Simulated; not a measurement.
# GaH2 (quartet): correlated methods under varied settings

Aim: run GaH2 (quartet) at one geometry under a spread of methods and options, and see what each costs and gives.

Program: an electronic-structure code, Gaussian basis. Level of theory: the settings change from run to run. These are calculated values, not measurements.

26 further runs of the same task are left out: 10 that didn't finish, 16 set aside as unsound or not needed. Runs told in other sessions of the task aren't counted.

## Step 1: The geometry

The geometry is a PBE0/def2-TZVPD stationary point (not a proven minimum) of the parent state, kept for this charge and spin. No spin-orbit coupling is included. The filled d shell of Ga may be among the frozen orbitals whatever the setting's name suggests.

3 atoms, charge 0, spin multiplicity 4.

Atoms are counted from 1 here; the program's logs count them from 0.

Bond lengths: Ga1–H2 1.611 Å, Ga1–H3 1.611 Å. Angles: H2–Ga1–H3 120.6°.

As a file:

```xyz
3

Ga    0.0000   -0.0224    0.0000
H     0.0000    0.7758   -1.3990
H     0.0000    0.7758    1.3990
```

## Step 2: HF (UHF)/6-31G

The input, in.yaml:

```yaml
crystal:
  periodic: [false, false, false]
  atoms:
    - {symbol: Ga, position_ang: [0.000000, -0.022429, 0.000000]}
    - {symbol: H, position_ang: [0.000000, 0.775750, -1.399012]}
    - {symbol: H, position_ang: [0.000000, 0.775750, 1.399012]}
basis:
  gaussian: {orbitals: 6-31G}
magnetization: {spin_polarized: true, initial_magnetization: 3}
hamiltonian: {xc: hf}
accuracy: high
scf: {lower_state_search: full}
output: {orbitals: {seedname: orbitals}}
```

Run with:

```sh
$ dft run in.yaml --threads 1 --pin off --events-out ev --progress --plain --max-ram 2393MiB
```

What it wrote:

```text
Functional definition: HF
  name "HF"
  cite "Fock, Z. Phys. 61, 126 (1930) doi:10.1007/BF01340294"
  parent pbe
  exchange = exact_x
  correlation = 0
517 factors; integrals over basis functions are off by at most 3.6e-9 eV
mean field evaluation 1: about -52350.5061 eV, gradient 6.4e0 eV
mean field evaluation 2: about -52350.5405 eV, gradient 6.4e0 eV
mean field evaluation 4: about -52351.1479 eV, gradient 1.2e0 eV
mean field evaluation 8: about -52351.1612 eV, gradient 6.6e-5 eV
mean field evaluation 16: about -52350.0076 eV, gradient 6.3e0 eV
mean field evaluation 32: about -52349.9993 eV, gradient 6.3e0 eV
mean field evaluation 64: about -52347.0992 eV, gradient 2.2e-4 eV
mean field evaluation 96: about -52347.8193 eV, gradient 1.1e-1 eV
mean field evaluation 128: about -52347.7632 eV, gradient 1.3e0 eV
mean field -52351.16122733 eV, -1923.8696902127 hartree, gradient 1.4e-8 eV, S^2 3.796158; 6 other end points of the search recorded, 0 dependent functions left out
reference -52351.16122733 eV, -1923.8696902127 hartree; 18, 15 occupied and 15, 18 virtual orbitals, 517 factors
Total energy: -52351.16122733 eV, -1923.8696902127 hartree
```

It took 0.99 s on 1 thread of Arm Neoverse V1, shared host.

From the report: ⟨S²⟩ of the determinant 3.796 (pure quartet: 3.75).

## Step 3: MRCISD+Q(3,7)/cc-pVDZ

The input, in.yaml:

```yaml
crystal:
  periodic: [false, false, false]
  atoms:
    - {symbol: Ga, position_ang: [0.000000, -0.022429, 0.000000]}
    - {symbol: H, position_ang: [0.000000, 0.775750, -1.399012]}
    - {symbol: H, position_ang: [0.000000, 0.775750, 1.399012]}
basis:
  gaussian: {orbitals: cc-pVDZ}
magnetization: {spin_polarized: false, initial_magnetization: 3}
correlation: {method: fic_mrcisd_q, electrons: outside_noble_gas, active_space: {window: {electrons: 3, orbitals: 7}}}
scf: {lower_state_search: full}
```

Launched as before.

What it wrote, shortened:

```text
Functional definition: HF
  name "HF"
  cite "Fock, Z. Phys. 61, 126 (1930) doi:10.1007/BF01340294"
  parent pbe
[...]
408 factors; integrals over basis functions are off by at most 8.9e-4 eV
[...]
mean field -52359.19451545 eV, -1924.1649081059 hartree, gradient 1.9e-6 eV, S^2 3.750000; 6 other end points of the search recorded, 0 dependent functions left out
reference -52359.12420732 eV, -1924.1623243300 hartree; 18, 15 occupied and 19, 22 virtual orbitals, 408 factors
state -52359.33822753 eV, -1924.1701894277 hartree
contracted CI cycle   1: correlation 0.00000000 eV, 0.0000000000 hartree, residual 7.91e0 eV
contracted CI cycle   2: correlation -1.53868242 eV, -0.0565455359 hartree, residual 2.06e0 eV
contracted CI cycle   3: correlation -1.69602702 eV, -0.0623278432 hartree, residual 1.18e0 eV
contracted CI cycle   4: correlation -1.74952521 eV, -0.0642938657 hartree, residual 6.89e-1 eV
contracted CI cycle   5: correlation -1.76641586 eV, -0.0649145854 hartree, residual 3.39e-1 eV
contracted CI cycle   6: correlation -1.76981258 eV, -0.0650394127 hartree, residual 1.41e-1 eV
contracted CI cycle   7: correlation -1.77028793 eV, -0.0650568814 hartree, residual 4.05e-2 eV
contracted CI cycle   8: correlation -1.77032911 eV, -0.0650583947 hartree, residual 1.34e-2 eV
contracted CI cycle   9: correlation -1.77033359 eV, -0.0650585594 hartree, residual 4.18e-3 eV
contracted CI cycle  10: correlation -1.77033405 eV, -0.0650585764 hartree, residual 1.32e-3 eV
contracted CI cycle  11: correlation -1.77033410 eV, -0.0650585782 hartree, residual 4.34e-4 eV
state -52359.33822753 eV, -1924.1701894277 hartree; corrected -52361.34480945 eV, -1924.2439299531 hartree
Total energy: -52361.34480945 eV, -1924.2439299531 hartree
```

Run time: 3.7 s. Hardware: 1 thread of Arm Neoverse V1, shared host.

From the report: 19 determinants; active occupations 1.00, 1.00, 0.99, 0.00, 0.00, 0.00, 0.00.

## Step 4: CASCI(3,6)/6-31G

The input, in.yaml:

```yaml
crystal:
  periodic: [false, false, false]
  atoms:
    - {symbol: Ga, position_ang: [0.000000, -0.022429, 0.000000]}
    - {symbol: H, position_ang: [0.000000, 0.775750, -1.399012]}
    - {symbol: H, position_ang: [0.000000, 0.775750, 1.399012]}
basis:
  gaussian: {orbitals: 6-31G, point_charges: [{charge: -0.50, position_ang: [4.193, -0.740, 0.895]}]}
magnetization: {spin_polarized: false, initial_magnetization: 3}
correlation: {active_space: {window: {electrons: 3, orbitals: 6}, fixed_orbitals: true}}
scf: {lower_state_search: light}
```

Launched as before.

What it wrote:

```text
Functional definition: HF
  name "HF"
  cite "Fock, Z. Phys. 61, 126 (1930) doi:10.1007/BF01340294"
  parent pbe
  exchange = exact_x
  correlation = 0
316 factors; integrals over basis functions are off by at most 5.8e-4 eV
mean field evaluation 1: about -52349.9900 eV, gradient 8.0e0 eV
mean field evaluation 2: about -52350.0042 eV, gradient 8.1e0 eV
mean field evaluation 4: about -52350.7791 eV, gradient 1.2e0 eV
mean field evaluation 8: about -52350.7841 eV, gradient 2.5e-1 eV
mean field evaluation 16: about -52350.8316 eV, gradient 4.0e-1 eV
mean field -52350.85460217 eV, -1923.8584219460 hartree, gradient 3.3e-6 eV, S^2 3.750000; 0 other end points of the search recorded, 0 dependent functions left out
reference -52350.85460217 eV, -1923.8584219460 hartree; 18, 15 occupied and 15, 18 virtual orbitals, 316 factors
state -52350.85525241 eV, -1923.8584458420 hartree
Total energy: -52350.85525241 eV, -1923.8584458420 hartree
```

It took 0.33 s on 1 thread of Arm Neoverse V1, shared host.

From the report: 20 determinants; active occupations 1.00, 1.00, 1.00, 0.00, 0.00, 0.00.

## Step 5: MP2 on ROHF/def2-SVP

The input, in.yaml:

```yaml
crystal:
  periodic: [false, false, false]
  atoms:
    - {symbol: Ga, position_ang: [0.000000, -0.022429, 0.000000]}
    - {symbol: H, position_ang: [0.000000, 0.775750, -1.399012]}
    - {symbol: H, position_ang: [0.000000, 0.775750, 1.399012]}
basis:
  gaussian: {orbitals: def2-SVP}
magnetization: {spin_polarized: false, initial_magnetization: 3}
correlation: {method: mp2, electrons: valence}
accuracy: high
scf: {lower_state_search: full}
```

The command is unchanged.

What it wrote, shortened:

```text
Functional definition: HF
  name "HF"
  cite "Fock, Z. Phys. 61, 126 (1930) doi:10.1007/BF01340294"
  parent pbe
[...]
756 factors; integrals over basis functions are off by at most 4.4e-9 eV
[...]
mean field -52353.30713690 eV, -1923.9485509349 hartree, gradient 1.8e-8 eV, S^2 3.750000; 6 other end points of the search recorded, 0 dependent functions left out
[...]
9 core orbitals not correlated: weight in the atoms' cores, before any rotation towards them, 1.000 or more for the frozen orbitals, at most 0.000 for the correlated occupied ones
reference -52353.30713690 eV, -1923.9485509349 hartree; 9, 6 occupied and 24, 27 virtual orbitals, 756 factors
second order -5.26091910 eV of doubles, -0.07937842 eV of singles
Total energy: -52358.64743442 eV, -1924.1448032491 hartree
```

Wall time 1.6 s (1 thread of Arm Neoverse V1, shared host).

## Step 6: CASSCF(5,8)/6-31G*

Changes to in.yaml since step 5:

```diff
@@ -7,6 +7,4 @@
 basis:
-  gaussian: {orbitals: def2-SVP}
+  gaussian: {orbitals: "6-31G*"}
 magnetization: {spin_polarized: false, initial_magnetization: 3}
-correlation: {method: mp2, electrons: valence}
-accuracy: high
-scf: {lower_state_search: full}
+correlation: {active_space: {window: {electrons: 5, orbitals: 8}}}
```

The command is unchanged.

What it wrote:

```text
Functional definition: HF
  name "HF"
  cite "Fock, Z. Phys. 61, 126 (1930) doi:10.1007/BF01340294"
  parent pbe
  exchange = exact_x
  correlation = 0
375 factors; integrals over basis functions are off by at most 3.2e-4 eV
mean field evaluation 1: about -52351.4410 eV, gradient 7.8e0 eV
mean field evaluation 2: about -52351.4624 eV, gradient 7.8e0 eV
mean field evaluation 4: about -52352.2179 eV, gradient 1.5e0 eV
mean field evaluation 8: about -52352.2265 eV, gradient 2.7e-3 eV
mean field evaluation 16: about -52352.2265 eV, gradient 5.4e-4 eV
mean field evaluation 32: about -52351.4410 eV, gradient 7.8e0 eV
mean field -52352.28659827 eV, -1923.9110468319 hartree, gradient 9.5e-6 eV, S^2 3.750000; 2 other end points of the search recorded, 0 dependent functions left out
reference -52352.28659827 eV, -1923.9110468319 hartree; 18, 15 occupied and 21, 24 virtual orbitals, 375 factors
state -52353.55479510 eV, -1923.9576522059 hartree
Total energy: -52353.55479510 eV, -1923.9576522059 hartree
```

Run time: 6.5 s. Hardware: 1 thread of Arm Neoverse V1, shared host.

From the report: 560 determinants; active occupations 1.93, 1.02, 0.99, 0.98, 0.04, 0.03, 0.01, 0.00.

## Step 7: BCCD(T) on ROHF/STO-3G

Changes to in.yaml since step 6:

```diff
@@ -7,4 +7,5 @@
 basis:
-  gaussian: {orbitals: "6-31G*"}
+  gaussian: {orbitals: STO-3G}
 magnetization: {spin_polarized: false, initial_magnetization: 3}
-correlation: {active_space: {window: {electrons: 5, orbitals: 8}}}
+correlation: {method: bccd_t, electrons: all}
+output: {forces: true}
```

Launched as before.

What it wrote, shortened:

```text
Functional definition: HF
  name "HF"
  cite "Fock, Z. Phys. 61, 126 (1930) doi:10.1007/BF01340294"
  parent pbe
[...]
198 factors; integrals over basis functions are off by at most 5.9e-5 eV
[...]
mean field -51758.69464191 eV, -1902.0969447869 hartree, gradient 6.5e-11 eV, S^2 3.750000; 24 other end points of the search recorded, 0 dependent functions left out
[...]
determinant -51758.69464191 eV, -1902.0969447869 hartree, with singles and doubles -51759.81582457 eV, -1902.1381474896 hartree
determinant -51758.69445964 eV, -1902.0969380886 hartree, with singles and doubles -51759.81694398 eV, -1902.1381886271 hartree
determinant -51758.68973267 eV, -1902.0967643756 hartree, with singles and doubles -51759.80419319 eV, -1902.1377200443 hartree
determinant -51758.61427544 eV, -1902.0939913735 hartree, with singles and doubles -51759.74651607 eV, -1902.1356004492 hartree
[...]
determinant -51758.61427544 eV, -1902.0939913735 hartree, with singles and doubles -51759.74705323 eV, -1902.1356201896 hartree
determinant -51758.57236255 eV, -1902.0924511034 hartree, with singles and doubles -51759.69251287 eV, -1902.1336158681 hartree
reference -51758.69445964 eV, -1902.0969380886 hartree; 18, 15 occupied and 2, 5 virtual orbitals, 198 factors
second order -0.66899377 eV of doubles, -0.01537093 eV of singles
cycle   1  -1.12351774 eV  change   -9.3e-4 eV  update   3.1e-3
[...]
cycle   9  -1.12246855 eV  change   -1.1e-6 eV  update   2.0e-6
perturbative correction -0.00772854 eV, -0.0002840186 hartree
[...]
Total energy: -51759.82465673 eV, -1902.1384720657 hartree
Atom 0 at     0.000000    -0.022429     0.000000 Å, force    -0.000000     1.058310     0.000000 eV/Å
Atom 1 at     0.000000     0.775750    -1.399012 Å, force     0.000000    -0.529155     1.109439 eV/Å
Atom 2 at     0.000000     0.775750     1.399012 Å, force     0.000000    -0.529155    -1.109439 eV/Å
Dipole moment:     0.000000    -0.033259     0.000000 e Å
```

It took 4.8 s on 1 thread of Arm Neoverse V1, shared host.

From the report: correlation -1.1302 eV; largest double amplitude 0.07.

## Step 8: CCSD(T)/def2-SVP

Changes to in.yaml since step 7:

```diff
@@ -7,5 +7,5 @@
 basis:
-  gaussian: {orbitals: STO-3G}
+  gaussian: {orbitals: def2-SVP, fitting: {mean_field: def2-universal-jkfit}}
 magnetization: {spin_polarized: false, initial_magnetization: 3}
-correlation: {method: bccd_t, electrons: all}
-output: {forces: true}
+hamiltonian: {xc: {name: r2SCAN}}
+correlation: {method: ccsd_t, electrons: all, diis_vectors: 4}
```

Launched as before.

What it wrote, shortened:

```text
Functional definition: r2SCAN
  name "r2SCAN"
  cite "Furness, Kaplan, Ning, Perdew & Sun, J. Phys. Chem. Lett. 11, 8208 (2020) doi:10.1021/acs.jpclett.0c02405"
  cite "Furness, Kaplan, Ning, Perdew & Sun, J. Phys. Chem. Lett. 11, 9248 (2020) doi:10.1021/acs.jpclett.0c03077"
  parent r2scan
[...]
302 factors; integrals over basis functions are off by at most 4.2e-1 eV
[...]
mean field -52397.50337786 eV, -1925.5727328329 hartree, gradient 7.5e-7 eV, S^2 3.750000; 0 other end points of the search recorded, 0 dependent functions left out
[...]
reference -52352.82663438 eV, -1923.9308927932 hartree; 18, 15 occupied and 24, 27 virtual orbitals, 302 factors
second order -6.92609070 eV of doubles, -0.53125833 eV of singles
cycle   1  -6.40562446 eV  change    8.7e-1 eV  update   1.0e-1
[...]
cycle  11  -6.91593552 eV  change   -3.4e-5 eV  update   1.1e-5
perturbative correction -0.31365509 eV, -0.0115266120 hartree
WARN: these amplitudes may be one of several solutions (largest doubles amplitude 0.10, level shift 1.04 eV)
Total energy: -52360.05622500 eV, -1924.1965753478 hartree
```

It took 4.5 s on 1 thread of Arm Neoverse V1, shared host.

From the report: correlation -7.2296 eV; T1 0.015; largest double amplitude 0.10. The orbitals are Kohn-Sham ones, so correlation energy and T1 don't compare with those on Hartree-Fock orbitals. The report flags that the cluster equations may have other roots.

## Step 9: NEVPT4(SD)(3,5)/def2-mTZVP

The input, in.yaml:

```yaml
crystal:
  periodic: [false, false, false]
  atoms:
    - {symbol: Ga, position_ang: [0.000000, -0.022429, 0.000000]}
    - {symbol: H, position_ang: [0.000000, 0.775750, -1.399012]}
    - {symbol: H, position_ang: [0.000000, 0.775750, 1.399012]}
basis:
  gaussian: {orbitals: def2-mTZVP}
magnetization: {spin_polarized: false, initial_magnetization: 3}
hamiltonian: {pseudopotentials: {relativity: scalar}}
correlation: {method: fic_nevpt4_sd, electrons: outside_noble_gas, active_space: {window: {electrons: 3, orbitals: 5}, states: [{multiplicity: 4, weights: [0.5, 1, 1, 1]}], root: 3}}
```

The command is unchanged.

What it wrote, shortened:

```text
Functional definition: HF
  name "HF"
  cite "Fock, Z. Phys. 61, 126 (1930) doi:10.1007/BF01340294"
  parent pbe
[...]
648 factors; integrals over basis functions are off by at most 8.0e-8 eV
[...]
mean field -52770.20652793 eV, -1939.2693209707 hartree, gradient 2.7e-6 eV, S^2 3.750000; 4 other end points of the search recorded, 0 dependent functions left out
reference -52770.15447653 eV, -1939.2674081169 hartree; 18, 15 occupied and 24, 27 virtual orbitals, 648 factors
state -52770.09405465 eV, -1939.2651876538 hartree
state -52767.29444812 eV, -1939.1623040116 hartree
state -52766.17944366 eV, -1939.1213283534 hartree
state -52764.74648801 eV, -1939.0686682047 hartree
state -52770.09405465 eV, -1939.2651876538 hartree; corrected -52772.04265636 eV, -1939.3367974461 hartree
state -52767.29444812 eV, -1939.1623040116 hartree; corrected -52769.19180542 eV, -1939.2320306064 hartree
state -52766.17944366 eV, -1939.1213283534 hartree; corrected -52768.06529031 eV, -1939.1906319397 hartree
state -52764.74648801 eV, -1939.0686682047 hartree; corrected -52766.92886771 eV, -1939.1488691793 hartree
Total energy: -52766.92886771 eV, -1939.1488691793 hartree
Relativity: scalar
```

Run time: 2.5 s. Hardware: 1 thread of Arm Neoverse V1, shared host.

From the report: 6 determinants; active occupations (of the averaged states) 1.00, 0.71, 0.57, 0.43, 0.29.

## Step 10: MRCISD+Q(3,4)/def2-mTZVP

The input, in.yaml:

```yaml
crystal:
  periodic: [false, false, false]
  atoms:
    - {symbol: Ga, position_ang: [0.000000, -0.022429, 0.000000]}
    - {symbol: H, position_ang: [0.000000, 0.775750, -1.399012]}
    - {symbol: H, position_ang: [0.000000, 0.775750, 1.399012]}
basis:
  gaussian: {orbitals: def2-mTZVP}
magnetization: {spin_polarized: false, initial_magnetization: 3}
correlation: {method: fic_mrcisd_q, electrons: outside_noble_gas, active_space: {window: {electrons: 3, orbitals: 4}}}
```

The command is unchanged.

What it wrote, shortened:

```text
Functional definition: HF
  name "HF"
  cite "Fock, Z. Phys. 61, 126 (1930) doi:10.1007/BF01340294"
  parent pbe
[...]
403 factors; integrals over basis functions are off by at most 5.1e-4 eV
[...]
mean field -52359.95111438 eV, -1924.1927126039 hartree, gradient 1.3e-6 eV, S^2 3.750000; 2 other end points of the search recorded, 0 dependent functions left out
reference -52359.87938246 eV, -1924.1900765046 hartree; 18, 15 occupied and 24, 27 virtual orbitals, 403 factors
state -52359.95111438 eV, -1924.1927126039 hartree
contracted CI cycle   1: correlation 0.00000000 eV, 0.0000000000 hartree, residual 7.58e0 eV
contracted CI cycle   2: correlation -1.48919676 eV, -0.0547269715 hartree, residual 1.99e0 eV
contracted CI cycle   3: correlation -1.64683458 eV, -0.0605200547 hartree, residual 1.26e0 eV
contracted CI cycle   4: correlation -1.71258638 eV, -0.0629363886 hartree, residual 8.90e-1 eV
contracted CI cycle   5: correlation -1.73663083 eV, -0.0638200060 hartree, residual 3.93e-1 eV
contracted CI cycle   6: correlation -1.74003647 eV, -0.0639451608 hartree, residual 1.31e-1 eV
contracted CI cycle   7: correlation -1.74033345 eV, -0.0639560747 hartree, residual 3.77e-2 eV
contracted CI cycle   8: correlation -1.74035945 eV, -0.0639570302 hartree, residual 1.06e-2 eV
contracted CI cycle   9: correlation -1.74036187 eV, -0.0639571192 hartree, residual 3.23e-3 eV
contracted CI cycle  10: correlation -1.74036213 eV, -0.0639571287 hartree, residual 1.20e-3 eV
contracted CI cycle  11: correlation -1.74036216 eV, -0.0639571299 hartree, residual 4.49e-4 eV
state -52359.95111438 eV, -1924.1927126039 hartree; corrected -52361.95570392 eV, -1924.2663799107 hartree
WARN: 1 active orbitals are nearly empty or full. The corrections depend on them more than the energy does, and are more stable in an active space without them
Total energy: -52361.95570392 eV, -1924.2663799107 hartree
```

Run time: 1.9 s. Hardware: 1 thread of Arm Neoverse V1, shared host.

From the report: 3 determinants; active occupations 1.00, 1.00, 1.00, 0.00. The report marks this result as in doubt.

## Step 11: The runs in one table

 † marks a result that the program doubts.

```
                                                                    level         correlated  functions  energy (eV)    time
                                                           HF (UHF)/6-31G                            33  -52351.1612  0.99 s
                                                    MRCISD+Q(3,7)/cc-pVDZ  outside noble gas         37  -52361.3448   3.7 s
                                 CASCI(3,6)/6-31G (beside a point charge)                            33  -52350.8553  0.33 s
                                                     MP2 on ROHF/def2-SVP            valence         42  -52358.6474   1.6 s
                                                       CASSCF(5,8)/6-31G*                            39  -52353.5548   6.5 s
                                                   BCCD(T) on ROHF/STO-3G                all         20  -51759.8247   4.8 s
                                  CCSD(T)/def2-SVP (on r2SCAN orbitals) †                all         42  -52360.0562   4.5 s
NEVPT4(SD)(3,5)/def2-mTZVP (excited root 3 of an average, relativity set)  outside noble gas         42  -52766.9289   2.5 s
                                               MRCISD+Q(3,4)/def2-mTZVP †  outside noble gas         42  -52361.9557   1.9 s
```

## Step 12: Results

| quantity | value |
| --- | --- |
| runs | 9 |
| quickest | CASCI(3,6)/6-31G (beside a point charge), 0.33 s |
| slowest | CASSCF(5,8)/6-31G*, 6.5 s |

CASSCF(5,8)/6-31G* took 20 times as long as CASCI(3,6)/6-31G (beside a point charge); the jobs differ in more than the method.
